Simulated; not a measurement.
# Ba: a listed cell, distorted in several ways

How do energy, forces, pressure and gap of Ba change under further strains and shifts, swapped elements, distortions that keep the symmetry, other functionals? Each case is one self-consistent run.

Computed with an electronic-structure code (DFT PBE, scalar-relativistic, plane waves, PAW, unless a step's input says otherwise).

### 1 The structure to begin with

It takes space group P6/mmm (No. 191, hexagonal). Conventional cell: a = 4.312 Å, b = 4.312 Å, c = 3.913 Å, α = 90.00°, β = 90.00°, γ = 120.00°. Ba (site symmetry 6/mmm) has 8 Ba at 3.91 to 4.31 Å as nearest neighbours.

As a file:

```
CELL_PARAMETERS angstrom
4.31161 0.00000 0.00000
-2.15581 3.73397 0.00000
0.00000 0.00000 3.91341
ATOMIC_POSITIONS crystal
Ba 0.00000 0.00000 0.00000
```

The structure comes from the Materials Project (structure only).

### 2 Functional and cell changed: PBEsol

Against the listed cell: strain xx, yy, zz, yz, xz, xy = +0.2, +0.2, +3.2, +0.0, +0.0, +0.0 %.

Input file input.yaml:

```yaml
crystal:
  lattice:
    - [4.3220909192, 0.0, 0.0]
    - [-2.1610454596, 3.7430405335, 0.0]
    - [0.0, 0.0, 4.0403252933]
  atoms:
    - { symbol: Ba, position: [0.0, 0.0, 0.0] }
basis:
  ecutwfc: 420
kpoints:
  mp_grid: { grid: [12, 12, 12] }
hamiltonian:
  xc: pbesol
scf:
  occupations: { method: gaussian, width: 0.1 }
output:
  forces: true
  stress: true
  eigenvalues: true
```

Run with:

```
$ dft run input.yaml --threads 1 --pin off --max-ram 1331MiB --backend cpu --events-out ev --progress --plain --runs-dir out
```

Log (excerpt; [...] marks lines left out):

```text
Warning: RAYON_NUM_THREADS=1 ignored (pool sized by the plan → 1); use --threads N
[...]
Pseudopotentials: kind: paw
Pseudopotential: Ba, paw, valence charge 10, recommended cutoff 420 eV (normal), Ba.paw
Functional definition: PBEsol
[...]
Crystal: 1 atoms, lattice volume = 65.363 Å³
Basis set: ecut = 420 eV, 1279 PW (Γ), exchange–correlation on 60×60×60 points (8 copies of the dense FFT grid, shifted against one another)
Bands: 9, of which v1, the nominal top of the filled ones, is band 5 counted from 1 (4 counted from 0)
Symmetry: 24 space group operations
Space group: P6/mmm (ITA 191), of the structure as read, at distance tolerance 4.0e-5 Å
k-points: 133 of 1728
[...]
SCF iter   1: F=—  HF=-5862.412993 eV  |F-HF|=—  |Δ(HF+E_count)|=         —  Δρ=1.53e-3  dr2=1.96e-3  ethr=1.77e-3  ⟨swp⟩=7.3  Hψ=11588  notcnv=0
[...]
SCF iter   6: F=-5862.412856 eV  HF=-5862.412856 eV  |F-HF|=9.16e-9  |Δ(HF+E_count)|=   4.29e-8  Δρ=4.19e-6  dr2=1.35e-8  ethr=1.00e-9  ⟨swp⟩=5.2  Hψ=6635  notcnv=0
[...]
SCF converged after 6 iterations
Free energy (F): -5862.412856 eV
[...]
E sigma→0 (E₀):  -5862.409821 eV
Entropy (-TS):   -0.006068 eV (-6.068 meV/atom)
Fermi energy:    5.470930 eV
[...]
--- Forces (eV/Å), atoms counted from 1 ---
  atom   1  Ba     0.00000000     0.00000000     0.00000000
[...]
--- Stress (GPa, compression-positive) ---
       -0.871760      -0.000000       0.000000
        0.000000      -0.871760       0.000000
        0.000000       0.000000      -1.080833
  P = ⅓ Tr σ = -0.9415 GPa (-9.415 kbar)
--- Band table (eV; the first three rows and the last of 133) ---
  k-point 0: bands = ["-23.6514", "-8.5630", "-8.5630", "-8.5275", "2.7608", "5.5762", "7.1512", "7.1512", "9.9757"]
[...]
```

Wall time 11 s (1 thread of an x86-64 CPU, shared host); peak memory 0.39 GiB.

### 3 Functional and cell changed: PBEsol

Against the listed cell: strain xx, yy, zz, yz, xz, xy = -1.3, -1.3, -4.3, +0.0, +0.0, +0.0 %.

input.yaml: that of step 2 with these lines changed.

```diff
@@ -2,5 +2,5 @@
   lattice:
-    - [4.3220909192, 0.0, 0.0]
-    - [-2.1610454596, 3.7430405335, 0.0]
-    - [0.0, 0.0, 4.0403252933]
+    - [4.257201133, 0.0, 0.0]
+    - [-2.1286005666, 3.6868443302, 0.0]
+    - [0.0, 0.0, 3.7466236252]
   atoms:
@@ -19 +19,2 @@
   eigenvalues: true
+  populations: true
```

Run with:

```
$ dft run input.yaml --threads 1 --pin off --max-ram 1331MiB --backend cpu --events-out ev --progress --plain --runs-dir out
```

Log (excerpt; [...] marks lines left out):

```text
Warning: RAYON_NUM_THREADS=1 ignored (pool sized by the plan → 1); use --threads N
[...]
[... 3 set-up lines as earlier in the session ...]
[...]
Crystal: 1 atoms, lattice volume = 58.806 Å³
Basis set: ecut = 420 eV, 1159 PW (Γ), exchange–correlation on 60×60×54 points (8 copies of the dense FFT grid, shifted against one another)
Bands: 9, of which v1, the nominal top of the filled ones, is band 5 counted from 1 (4 counted from 0)
[... 1 set-up line as earlier in the session ...]
Space group: P6/mmm (ITA 191), of the structure as read, at distance tolerance 3.9e-5 Å
k-points: 133 of 1728
[...]
SCF iter   1: F=—  HF=-5862.429868 eV  |F-HF|=—  |Δ(HF+E_count)|=         —  Δρ=1.84e-3  dr2=3.17e-3  ethr=1.77e-3  ⟨swp⟩=7.1  Hψ=11418  notcnv=0
[...]
SCF iter   7: F=-5862.429278 eV  HF=-5862.429279 eV  |F-HF|=2.30e-8  |Δ(HF+E_count)|=   1.28e-7  Δρ=6.22e-6  dr2=3.51e-8  ethr=1.00e-9  ⟨swp⟩=5.8  Hψ=6857  notcnv=0
[...]
SCF converged after 7 iterations
Free energy (F): -5862.429278 eV
[...]
E sigma→0 (E₀):  -5862.426644 eV
Entropy (-TS):   -0.005268 eV (-5.268 meV/atom)
Fermi energy:    6.291720 eV
[...]
--- Forces (eV/Å), atoms counted from 1 ---
  atom   1  Ba    -0.00000000    -0.00000000     0.00000000
[...]
--- Stress (GPa, compression-positive) ---
       -0.925981       0.000000       0.000000
        0.000000      -0.925981      -0.000000
        0.000000      -0.000000       0.940493
  P = ⅓ Tr σ = -0.3038 GPa (-3.038 kbar)
--- Band table (eV; the first three rows and the last of 133) ---
  k-point 0: bands = ["-22.7402", "-7.6166", "-7.6166", "-7.3973", "3.5281", "6.2880", "7.9633", "7.9633", "10.7961"]
[...]
--- Löwdin populations: 1 site ---
  site symbol       q [e]
     0     Ba      9.1974
  spilling = 0.080256 (of n_electrons = 10.000000)
```

Run time: 13 s. Hardware: 1 thread of an x86-64 CPU, shared host; peak memory 0.37 GiB.

Per atom:

| atom | Löwdin electrons |
| --- | --- |
| Ba1 | 9.20 |

The Löwdin counts miss 0.80 of the 10 electrons, which the atomic orbitals do not span, so they are no charges.

### 4 One element swapped, cell strained: Ba → Ca, first probe

Against the listed cell: Ca takes all sites of Ba, and lengths are scaled by 0.891 as a first guess of the size; strain xx, yy, zz, yz, xz, xy = +1.1, +1.1, +1.1, +0.0, +0.0, +0.0 %.

Input file input.yaml:

```yaml
crystal:
  lattice:
    - [3.8831938727, 0.0, 0.0]
    - [-1.9415969364, 3.3629445416, 0.0]
    - [0.0, 0.0, 3.5245603184]
  atoms:
    - { symbol: Ca, position: [0.0, 0.0, 0.0] }
basis:
  ecutwfc: 420
kpoints:
  mp_grid: { grid: [6, 6, 6] }
hamiltonian:
  xc: pbe
scf:
  occupations: { method: gaussian, width: 0.1 }
output:
  forces: true
  stress: true
  eigenvalues: true
```

Run with:

```
$ dft run input.yaml --threads 1 --pin off --max-ram 1331MiB --backend cpu --events-out ev --progress --plain --runs-dir out
```

Log (excerpt; [...] marks lines left out):

```text
Warning: RAYON_NUM_THREADS=1 ignored (pool sized by the plan → 1); use --threads N
[...]
[... 1 set-up line as earlier in the session ...]
Pseudopotential: Ca, paw, valence charge 10, recommended cutoff 420 eV (normal), Ca.paw
Functional definition: PBE
[...]
Crystal: 1 atoms, lattice volume = 46.027 Å³
Basis set: ecut = 420 eV, 887 PW (Γ), exchange–correlation on 54×54×48 points (8 copies of the dense FFT grid, shifted against one another)
Bands: 9, of which v1, the nominal top of the filled ones, is band 5 counted from 1 (4 counted from 0)
[... 1 set-up line as earlier in the session ...]
Space group: P6/mmm (ITA 191), of the structure as read, at distance tolerance 3.6e-5 Å
k-points: 28 of 216
[...]
SCF iter   1: F=—  HF=-1816.625883 eV  |F-HF|=—  |Δ(HF+E_count)|=         —  Δρ=2.50e-3  dr2=4.71e-3  ethr=1.77e-3  ⟨swp⟩=5.8  Hψ=2017  notcnv=0
[...]
SCF iter   6: F=-1816.625784 eV  HF=-1816.625784 eV  |F-HF|=8.54e-9  |Δ(HF+E_count)|=   1.82e-7  Δρ=6.54e-6  dr2=2.85e-8  ethr=1.00e-9  ⟨swp⟩=5.1  Hψ=1302  notcnv=0
[...]
SCF converged after 6 iterations
Free energy (F): -1816.625784 eV
[...]
E sigma→0 (E₀):  -1816.622898 eV
Entropy (-TS):   -0.005772 eV (-5.772 meV/atom)
Fermi energy:    4.323217 eV
[...]
--- Forces (eV/Å), atoms counted from 1 ---
  atom   1  Ca     0.00000000     0.00000000     0.00000000
[...]
--- Stress (GPa, compression-positive) ---
       -1.796150      -0.000000       0.000000
       -0.000000      -1.796150       0.000000
        0.000000       0.000000       0.220849
  P = ⅓ Tr σ = -1.1238 GPa (-11.238 kbar)
--- Band table (eV; the first three rows and the last of 28) ---
  k-point 0: bands = ["-38.0073", "-18.9298", "-18.9298", "-18.8932", "0.5227", "5.2233", "6.4656", "6.4656", "8.2166"]
[...]
```

It took 2.4 s on 1 thread of an x86-64 CPU, shared host; peak memory 0.28 GiB.

### 5 Substitution of an element, cell strained: Ba → Ca

input.yaml: that of step 4 with these lines changed.

```diff
@@ -10,3 +10,3 @@
 kpoints:
-  mp_grid: { grid: [6, 6, 6] }
+  mp_grid: { grid: [12, 12, 12] }
 hamiltonian:
@@ -19 +19,2 @@
   eigenvalues: true
+  populations: true
```

Run with:

```
$ dft run input.yaml --threads 1 --pin off --max-ram 1331MiB --backend cpu --events-out ev --progress --plain --runs-dir out
```

Log (excerpt; [...] marks lines left out):

```text
Warning: RAYON_NUM_THREADS=1 ignored (pool sized by the plan → 1); use --threads N
[...]
[... 3 set-up lines as earlier in the session ...]
[...]
Crystal: 1 atoms, lattice volume = 46.027 Å³
Basis set: ecut = 420 eV, 887 PW (Γ), exchange–correlation on 54×54×48 points (8 copies of the dense FFT grid, shifted against one another)
Bands: 9, of which v1, the nominal top of the filled ones, is band 5 counted from 1 (4 counted from 0)
[... 2 set-up lines as earlier in the session ...]
k-points: 133 of 1728
[...]
SCF iter   1: F=—  HF=-1816.619349 eV  |F-HF|=—  |Δ(HF+E_count)|=         —  Δρ=1.83e-3  dr2=2.30e-3  ethr=1.77e-3  ⟨swp⟩=5.8  Hψ=9761  notcnv=0
[...]
SCF iter   7: F=-1816.619599 eV  HF=-1816.619599 eV  |F-HF|=9.19e-9  |Δ(HF+E_count)|=   1.30e-7  Δρ=4.85e-6  dr2=2.64e-8  ethr=1.00e-9  ⟨swp⟩=3.1  Hψ=4191  notcnv=0
[...]
SCF converged after 7 iterations
Free energy (F): -1816.619599 eV
[...]
E sigma→0 (E₀):  -1816.616130 eV
Entropy (-TS):   -0.006938 eV (-6.938 meV/atom)
Fermi energy:    4.304828 eV
[...]
--- Forces (eV/Å), atoms counted from 1 ---
  atom   1  Ca     0.00000000     0.00000000     0.00000000
[...]
--- Stress (GPa, compression-positive) ---
       -1.509060      -0.000000       0.000000
       -0.000000      -1.509060       0.000000
        0.000000       0.000000       0.085934
  P = ⅓ Tr σ = -0.9774 GPa (-9.774 kbar)
--- Band table (eV; the first three rows and the last of 133) ---
  k-point 0: bands = ["-37.9966", "-18.9139", "-18.9139", "-18.8930", "0.5219", "5.2189", "6.4789", "6.4789", "8.2229"]
[...]
--- Löwdin populations: 1 site ---
  site symbol       q [e]
     0     Ca      9.3581
  spilling = 0.064193 (of n_electrons = 10.000000)
```

Wall time 7.7 s (1 thread of an x86-64 CPU, shared host); peak memory 0.34 GiB.

Site by site:

| atom | Löwdin electrons |
| --- | --- |
| Ca1 | 9.36 |

The Löwdin counts miss 0.64 of the 10 electrons, which the atomic orbitals do not span, so they are no charges.

### 6 A change within a subgroup

What differs from the listed cell: strain xx, yy, zz, yz, xz, xy = +3.1, +5.1, -4.9, -0.6, +0.0, +0.0 %.

Input file input.yaml:

```yaml
crystal:
  lattice:
    - [4.4458342323, 0.0, 0.0]
    - [-2.2229171162, 3.9249594054, -0.0230385764]
    - [0.0, -0.0241457601, 3.7222039262]
  atoms:
    - { symbol: Ba, position: [0.0, 0.0, 0.0] }
basis:
  ecutwfc: 420
kpoints:
  mp_grid: { grid: [10, 10, 10] }
hamiltonian:
  xc: pbe
scf:
  occupations: { method: gaussian, width: 0.1 }
output:
  forces: true
  stress: true
  eigenvalues: true
```

Run with:

```
$ dft run input.yaml --threads 1 --pin off --max-ram 1331MiB --backend cpu --events-out ev --progress --plain --runs-dir out
```

Log (excerpt; [...] marks lines left out):

```text
Warning: RAYON_NUM_THREADS=1 ignored (pool sized by the plan → 1); use --threads N
[...]
[... 3 set-up lines as earlier in the session ...]
[...]
Crystal: 1 atoms, lattice volume = 64.949 Å³
Basis set: ecut = 420 eV, 1273 PW (Γ), exchange–correlation on 60×64×50 points (8 copies of the dense FFT grid, shifted against one another)
Bands: 9, of which v1, the nominal top of the filled ones, is band 5 counted from 1 (4 counted from 0)
Symmetry: 4 space group operations
Space group: C2/m (ITA 12), of the structure as read, at distance tolerance 4.0e-5 Å
k-points: 282 of 1000
[...]
SCF iter   1: F=—  HF=-5949.306037 eV  |F-HF|=—  |Δ(HF+E_count)|=         —  Δρ=1.72e-3  dr2=4.86e-3  ethr=1.77e-3  ⟨swp⟩=7.5  Hψ=24801  notcnv=0
[...]
SCF iter   6: F=-5949.305300 eV  HF=-5949.305300 eV  |F-HF|=6.02e-8  |Δ(HF+E_count)|=   3.32e-7  Δρ=1.02e-5  dr2=9.38e-8  ethr=1.00e-9  ⟨swp⟩=4.3  Hψ=14562  notcnv=0
the search or the solves at the SCF's close seem to have found levels that the self-consistency loop had missed (the run counts 1). By its estimate they hold under 1e-12 electrons; where the run keeps them, the occupations were computed again with them
[...]
SCF converged after 6 iterations
Free energy (F): -5949.305300 eV
[...]
E sigma→0 (E₀):  -5949.302384 eV
Entropy (-TS):   -0.005832 eV (-5.832 meV/atom)
Fermi energy:    5.661163 eV
[...]
--- Forces (eV/Å), atoms counted from 1 ---
  atom   1  Ba    -0.00000000     0.00000000     0.00000000
[...]
--- Stress (GPa, compression-positive) ---
       -1.466958       0.000000       0.000000
        0.000000      -1.702091      -0.041293
        0.000000      -0.041293       2.388222
  P = ⅓ Tr σ = -0.2603 GPa (-2.603 kbar)
--- Band table (eV; the first three rows and the last of 282) ---
  k-point 0: bands = ["-23.5741", "-8.5673", "-8.5574", "-8.2308", "2.9623", "5.6643", "7.0509", "7.2387", "10.0479"]
[...]
```

Wall time 30 s (1 thread of an x86-64 CPU, shared host); peak memory 0.47 GiB.

[end of part 1 of 2]
